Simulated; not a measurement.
# Ge(NCS)H3 (CH₃GeNS): Born-Oppenheimer dynamics

Aim: follow Ge(NCS)H3 (CH₃GeNS) for 15 steps with a Nosé-Hoover thermostat (700 K) and see how far bonds stretch and how energy moves between motion and potential.

Program: an electronic-structure code, Gaussian basis. Level of theory: BLYP/6-31G*. These are calculated values, not measurements.

**1. Structure used throughout**

The geometry comes from an earlier relaxation with PBE-D4/def2-SVP; it is a stationary point, not always the lowest conformer.

7 atoms, charge 0, spin multiplicity 1.

Atoms are counted from 1 here; the program's logs count them from 0.

Bond lengths: Ge1–N2 1.833 Å, Ge1–H5 1.546 Å, Ge1–H6 1.546 Å, Ge1–H7 1.546 Å, N2–C3 1.206 Å, C3–S4 1.589 Å. Angles: N2–Ge1–H5 107.1°, N2–Ge1–H6 107.0°, N2–Ge1–H7 107.0°, H5–Ge1–H6 111.8°, H5–Ge1–H7 111.8°, H6–Ge1–H7 111.8°, Ge1–N2–C3 178.5°, N2–C3–S4 179.8°.

**2. The run**

Input file in.yaml:

```yaml
crystal:
  periodic: [false, false, false]
  atoms:
    - {symbol: Ge, position_ang: [-0.002224, -0.000847, -1.162942]}
    - {symbol: N, position_ang: [-0.013295, 0.016505, 0.669536]}
    - {symbol: C, position_ang: [0.000485, 0.005106, 1.875435]}
    - {symbol: S, position_ang: [0.014692, -0.006546, 3.464227]}
    - {symbol: H, position_ang: [1.478558, -0.001511, -1.607771]}
    - {symbol: H, position_ang: [-0.741627, 1.273766, -1.630258]}
    - {symbol: H, position_ang: [-0.736589, -1.286474, -1.608227]}
basis:
  gaussian: {orbitals: "6-31G*"}
hamiltonian: {xc: {name: BLYP}}
md: {timestep: 0.5 fs, n_steps: 15, ensemble: nvt_nose_hoover, temperature: 700, initial_velocities: maxwell_boltzmann, seed: 31}
scf: {omitted_lower_state_checks: [starts]}
```

Run with:

```bash
$ dft run in.yaml --threads 4 --pin off --events-out ev --progress --plain --max-ram 3916MiB
```

Standard output:

```text
Functional definition: BLYP
  name "BLYP"
  cite "Becke, Phys. Rev. A 38, 3098 (1988) doi:10.1103/PhysRevA.38.3098"
  cite "Lee, Yang & Parr, Phys. Rev. B 37, 785 (1988) doi:10.1103/PhysRevB.37.785"
  parameter beta = 0.0042
  parameter a = 0.04918
  parameter b = 0.132
  parameter c = 0.2533
  parameter d = 0.349
  exchange = b88_x(beta = beta)
  correlation = lyp_c(a = a, b = b, c = c, d = d)
these checks for a lower state are left out or cut short: starts
1044 factors; their error is unknown
mean field evaluation 1: about -69913.5790 eV, gradient 6.5e1 eV
mean field evaluation 2: about -69867.6618 eV, gradient 1.4e2 eV
mean field evaluation 4: about -69921.4807 eV, gradient 1.6e1 eV
mean field evaluation 8: about -69921.9974 eV, gradient 1.3e-1 eV
mean field evaluation 16: about -69921.9655 eV, gradient 7.9e-5 eV
mean field -69921.96548585 eV, -2569.5848367945 hartree, gradient 7.9e-5 eV, S^2 0.000000; 0 other end points of the search recorded, 0 dependent functions left out
the calculation of the forces begins
reference -69921.96585342 eV, -2569.5848503024 hartree; 32, 32 occupied and 58, 58 virtual orbitals, 1044 factors
md step     0: t =     0.00 fs  T =   700.0 K  F+E_penalty+E_count = -69921.96548585 eV  E_kin = 0.452410 eV  conserved = -69921.51307585 eV  (26 SCF iters)
these checks for a lower state are left out or cut short: starts, cluster_reference, orbital_swaps, neighbouring_geometries, increment
1044 factors; their error is unknown
mean field -69921.96311081 eV, -2569.5847495133 hartree, gradient 1.2e-5 eV, S^2 0.000000; 0 other end points of the search recorded, 0 dependent functions left out
the calculation of the forces begins
reference -69921.96347873 eV, -2569.5847630342 hartree; 32, 32 occupied and 58, 58 virtual orbitals, 1044 factors
md step     1: t =     0.50 fs  T =   696.4 K  F+E_penalty+E_count = -69921.96311081 eV  E_kin = 0.450069 eV  conserved = -69921.51304197 eV  (31 SCF iters)
these checks for a lower state are left out or cut short: starts, cluster_reference, orbital_swaps, neighbouring_geometries, increment
1044 factors; their error is unknown
mean field -69921.95197692 eV, -2569.5843403505 hartree, gradient 1.2e-5 eV, S^2 0.000000; 0 other end points of the search recorded, 0 dependent functions left out
the calculation of the forces begins
reference -69921.95234520 eV, -2569.5843538845 hartree; 32, 32 occupied and 58, 58 virtual orbitals, 1044 factors
md step     2: t =     1.00 fs  T =   679.3 K  F+E_penalty+E_count = -69921.95197692 eV  E_kin = 0.439018 eV  conserved = -69921.51295866 eV  (31 SCF iters)
these checks for a lower state are left out or cut short: starts, cluster_reference, orbital_swaps, neighbouring_geometries, increment
1044 factors; their error is unknown
mean field evaluation 32: about -69921.9637 eV, gradient 7.0e-1 eV
mean field -69921.93333241 eV, -2569.5836551775 hartree, gradient 1.2e-5 eV, S^2 0.000000; 0 other end points of the search recorded, 0 dependent functions left out
the calculation of the forces begins
reference -69921.93370103 eV, -2569.5836687240 hartree; 32, 32 occupied and 58, 58 virtual orbitals, 1044 factors
md step     3: t =     1.50 fs  T =   650.6 K  F+E_penalty+E_count = -69921.93333241 eV  E_kin = 0.420491 eV  conserved = -69921.51284296 eV  (31 SCF iters)
these checks for a lower state are left out or cut short: starts, cluster_reference, orbital_swaps, neighbouring_geometries, increment
1044 factors; their error is unknown
mean field -69921.90896139 eV, -2569.5827595590 hartree, gradient 1.2e-5 eV, S^2 0.000000; 0 other end points of the search recorded, 0 dependent functions left out
the calculation of the forces begins
reference -69921.90933032 eV, -2569.5827731170 hartree; 32, 32 occupied and 58, 58 virtual orbitals, 1044 factors
md step     4: t =     2.00 fs  T =   613.1 K  F+E_penalty+E_count = -69921.90896139 eV  E_kin = 0.396253 eV  conserved = -69921.51271175 eV  (31 SCF iters)
these checks for a lower state are left out or cut short: starts, cluster_reference, orbital_swaps, neighbouring_geometries, increment
1044 factors; their error is unknown
mean field -69921.88091804 eV, -2569.5817289849 hartree, gradient 1.2e-5 eV, S^2 0.000000; 0 other end points of the search recorded, 0 dependent functions left out
the calculation of the forces begins
reference -69921.88128725 eV, -2569.5817425531 hartree; 32, 32 occupied and 58, 58 virtual orbitals, 1044 factors
md step     5: t =     2.50 fs  T =   569.9 K  F+E_penalty+E_count = -69921.88091804 eV  E_kin = 0.368346 eV  conserved = -69921.51258024 eV  (30 SCF iters)
these checks for a lower state are left out or cut short: starts, cluster_reference, orbital_swaps, neighbouring_geometries, increment
1044 factors; their error is unknown
mean field -69921.85128823 eV, -2569.5806401093 hartree, gradient 1.2e-5 eV, S^2 0.000000; 0 other end points of the search recorded, 0 dependent functions left out
the calculation of the forces begins
reference -69921.85165767 eV, -2569.5806536859 hartree; 32, 32 occupied and 58, 58 virtual orbitals, 1044 factors
md step     6: t =     3.00 fs  T =   524.3 K  F+E_penalty+E_count = -69921.85128823 eV  E_kin = 0.338845 eV  conserved = -69921.51245892 eV  (30 SCF iters)
these checks for a lower state are left out or cut short: starts, cluster_reference, orbital_swaps, neighbouring_geometries, increment
1044 factors; their error is unknown
mean field evaluation 64: about -69921.8220 eV, gradient 2.6e-4 eV
mean field -69921.82200406 eV, -2569.5795639359 hartree, gradient 1.3e-5 eV, S^2 0.000000; 0 other end points of the search recorded, 0 dependent functions left out
the calculation of the forces begins
reference -69921.82237367 eV, -2569.5795775190 hartree; 32, 32 occupied and 58, 58 virtual orbitals, 1044 factors
md step     7: t =     3.50 fs  T =   479.1 K  F+E_penalty+E_count = -69921.82200406 eV  E_kin = 0.309673 eV  conserved = -69921.51235706 eV  (30 SCF iters)
these checks for a lower state are left out or cut short: starts, cluster_reference, orbital_swaps, neighbouring_geometries, increment
1044 factors; their error is unknown
mean field -69921.79470087 eV, -2569.5785605623 hartree, gradient 1.3e-5 eV, S^2 0.000000; 0 other end points of the search recorded, 0 dependent functions left out
the calculation of the forces begins
reference -69921.79507061 eV, -2569.5785741499 hartree; 32, 32 occupied and 58, 58 virtual orbitals, 1044 factors
md step     8: t =     4.00 fs  T =   437.0 K  F+E_penalty+E_count = -69921.79470087 eV  E_kin = 0.282462 eV  conserved = -69921.51227958 eV  (30 SCF iters)
these checks for a lower state are left out or cut short: starts, cluster_reference, orbital_swaps, neighbouring_geometries, increment
1044 factors; their error is unknown
mean field -69921.77062434 eV, -2569.5776757662 hartree, gradient 1.3e-5 eV, S^2 0.000000; 0 other end points of the search recorded, 0 dependent functions left out
the calculation of the forces begins
reference -69921.77099414 eV, -2569.5776893562 hartree; 32, 32 occupied and 58, 58 virtual orbitals, 1044 factors
md step     9: t =     4.50 fs  T =   399.9 K  F+E_penalty+E_count = -69921.77062434 eV  E_kin = 0.258453 eV  conserved = -69921.51223010 eV  (30 SCF iters)
these checks for a lower state are left out or cut short: starts, cluster_reference, orbital_swaps, neighbouring_geometries, increment
1044 factors; their error is unknown
mean field -69921.75057060 eV, -2569.5769388047 hartree, gradient 1.3e-5 eV, S^2 0.000000; 0 other end points of the search recorded, 0 dependent functions left out
the calculation of the forces begins
reference -69921.75094041 eV, -2569.5769523951 hartree; 32, 32 occupied and 58, 58 virtual orbitals, 1044 factors
md step    10: t =     5.00 fs  T =   368.9 K  F+E_penalty+E_count = -69921.75057060 eV  E_kin = 0.238442 eV  conserved = -69921.51221044 eV  (31 SCF iters)
these checks for a lower state are left out or cut short: starts, cluster_reference, orbital_swaps, neighbouring_geometries, increment
1044 factors; their error is unknown
mean field -69921.73485792 eV, -2569.5763613743 hartree, gradient 1.3e-5 eV, S^2 0.000000; 0 other end points of the search recorded, 0 dependent functions left out
the calculation of the forces begins
reference -69921.73522769 eV, -2569.5763749632 hartree; 32, 32 occupied and 58, 58 virtual orbitals, 1044 factors
md step    11: t =     5.50 fs  T =   344.6 K  F+E_penalty+E_count = -69921.73485792 eV  E_kin = 0.222744 eV  conserved = -69921.51222106 eV  (30 SCF iters)
these checks for a lower state are left out or cut short: starts, cluster_reference, orbital_swaps, neighbouring_geometries, increment
1044 factors; their error is unknown
mean field evaluation 96: about -69921.7559 eV, gradient 8.8e-4 eV
mean field -69921.72332436 eV, -2569.5759375238 hartree, gradient 1.3e-5 eV, S^2 0.000000; 0 other end points of the search recorded, 0 dependent functions left out
the calculation of the forces begins
reference -69921.72369405 eV, -2569.5759511096 hartree; 32, 32 occupied and 58, 58 virtual orbitals, 1044 factors
md step    12: t =     6.00 fs  T =   326.8 K  F+E_penalty+E_count = -69921.72332436 eV  E_kin = 0.211202 eV  conserved = -69921.51225991 eV  (30 SCF iters)
these checks for a lower state are left out or cut short: starts, cluster_reference, orbital_swaps, neighbouring_geometries, increment
1044 factors; their error is unknown
mean field -69921.71535696 eV, -2569.5756447275 hartree, gradient 1.4e-5 eV, S^2 0.000000; 0 other end points of the search recorded, 0 dependent functions left out
the calculation of the forces begins
reference -69921.71572653 eV, -2569.5756583087 hartree; 32, 32 occupied and 58, 58 virtual orbitals, 1044 factors
md step    13: t =     6.50 fs  T =   314.4 K  F+E_penalty+E_count = -69921.71535696 eV  E_kin = 0.203205 eV  conserved = -69921.51232383 eV  (30 SCF iters)
these checks for a lower state are left out or cut short: starts, cluster_reference, orbital_swaps, neighbouring_geometries, increment
1044 factors; their error is unknown
mean field -69921.70995178 eV, -2569.5754460906 hartree, gradient 1.4e-5 eV, S^2 0.000000; 0 other end points of the search recorded, 0 dependent functions left out
the calculation of the forces begins
reference -69921.71032119 eV, -2569.5754596662 hartree; 32, 32 occupied and 58, 58 virtual orbitals, 1044 factors
md step    14: t =     7.00 fs  T =   306.0 K  F+E_penalty+E_count = -69921.70995178 eV  E_kin = 0.197755 eV  conserved = -69921.51240688 eV  (30 SCF iters)
these checks for a lower state are left out or cut short: starts, cluster_reference, orbital_swaps, neighbouring_geometries, increment
1044 factors; their error is unknown
mean field -69921.70581684 eV, -2569.5752941346 hartree, gradient 1.4e-5 eV, S^2 0.000000; 0 other end points of the search recorded, 0 dependent functions left out
the calculation of the forces begins
reference -69921.70618608 eV, -2569.5753077037 hartree; 32, 32 occupied and 58, 58 virtual orbitals, 1044 factors
these checks for a lower state are left out or cut short: starts
1044 factors; their error is unknown
mean field -69921.70581684 eV, -2569.5752941346 hartree, gradient 1.4e-5 eV, S^2 0.000000; 0 other end points of the search recorded, 0 dependent functions left out
the calculation of the forces begins
reference -69921.70618608 eV, -2569.5753077037 hartree; 32, 32 occupied and 58, 58 virtual orbitals, 1044 factors
md step    15: t =     7.50 fs  T =   299.5 K  F+E_penalty+E_count = -69921.70581684 eV  E_kin = 0.193570 eV  conserved = -69921.51250005 eV  (12 SCF iters)
Total energy: -69921.70618608 eV, -2569.5753077037 hartree
Atom 0 at     0.004004    -0.008882    -1.161946 Å, force    -0.557027     0.698357    -1.680001 eV/Å
Atom 1 at    -0.048975     0.018759     0.654923 Å, force     0.009527     0.154433     0.768706 eV/Å
Atom 2 at     0.017823     0.086639     1.860111 Å, force    -0.219746    -0.656921     0.724523 eV/Å
Atom 3 at     0.017597    -0.025708     3.484699 Å, force     0.097618     0.328303    -0.999745 eV/Å
Atom 4 at     1.522443     0.087795    -1.607589 Å, force    -0.540502    -0.209576     0.162657 eV/Å
Atom 5 at    -0.861690     1.200402    -1.752517 Å, force     0.591575    -0.036219     0.488146 eV/Å
Atom 6 at    -0.912338    -1.116856    -1.823370 Å, force     0.618554    -0.278376     0.535715 eV/Å
Dipole moment:     0.061838    -0.035953    -0.672349 e Å
Checks for a lower state left out: starts
```

Run time: 54 s. Hardware: 4 threads of Intel Xeon at 2.50GHz, shared host.

**3. The trajectory**

Step by step, with energies from the first frame:

| time (fs) | T (K) | potential (meV) | conserved (meV) | Ge1–H5 (Å) |
| --- | --- | --- | --- | --- |
| 0.0 | 700 | 0.0 | 0.00 | 1.546 |
| 0.5 | 696 | 2.4 | 0.03 | 1.561 |
| 1.0 | 679 | 13.5 | 0.12 | 1.575 |
| 1.5 | 651 | 32.2 | 0.23 | 1.588 |
| 2.0 | 613 | 56.5 | 0.36 | 1.601 |
| 2.5 | 570 | 84.6 | 0.50 | 1.611 |
| 3.0 | 524 | 114.2 | 0.62 | 1.619 |
| 3.5 | 479 | 143.5 | 0.72 | 1.625 |
| 4.0 | 437 | 170.8 | 0.80 | 1.629 |
| 4.5 | 400 | 194.9 | 0.85 | 1.630 |
| 5.0 | 369 | 214.9 | 0.87 | 1.629 |
| 5.5 | 345 | 230.6 | 0.86 | 1.625 |
| 6.0 | 327 | 242.2 | 0.82 | 1.618 |
| 6.5 | 314 | 250.1 | 0.75 | 1.609 |
| 7.0 | 306 | 255.5 | 0.67 | 1.598 |
| 7.5 | 300 | 259.7 | 0.58 | 1.585 |

Positions (Å) and forces (eV/Å) at 7.5 fs:

```xyz
7

Ge    0.004   -0.009   -1.162   -0.557    0.698   -1.680
N    -0.049    0.019    0.655    0.010    0.154    0.769
C     0.018    0.087    1.860   -0.220   -0.657    0.725
S     0.018   -0.026    3.485    0.098    0.328   -1.000
H     1.522    0.088   -1.608   -0.541   -0.210    0.163
H    -0.862    1.200   -1.753    0.592   -0.036    0.488
H    -0.912   -1.117   -1.823    0.619   -0.278    0.536
```

**4. Outcome**

| quantity | value |
| --- | --- |
| length | 15 steps of 0.5 fs |
| temperature, first and last frame | 700, 300 K |
| temperature, second half | mean 350 K, from 300 to 437 K |
| swing of the potential | 260 meV |
| largest change of the conserved energy | 0.87 meV |
| range of Ge1–H5 | 1.546 to 1.630 Å |

In words: From 700 K at the start the temperature swings between 300 and 700 K: with 7 atoms it has no steady value yet; starting near a minimum, about half of the kinetic energy flows into the potential. The conserved energy moves by 0.87 meV, 0.3 % of the potential's swing, so the step is short enough for this stretch. Ge1–H5 swings most, by 0.08 Å; no bond breaks. A run of 8 fs gives no averages.
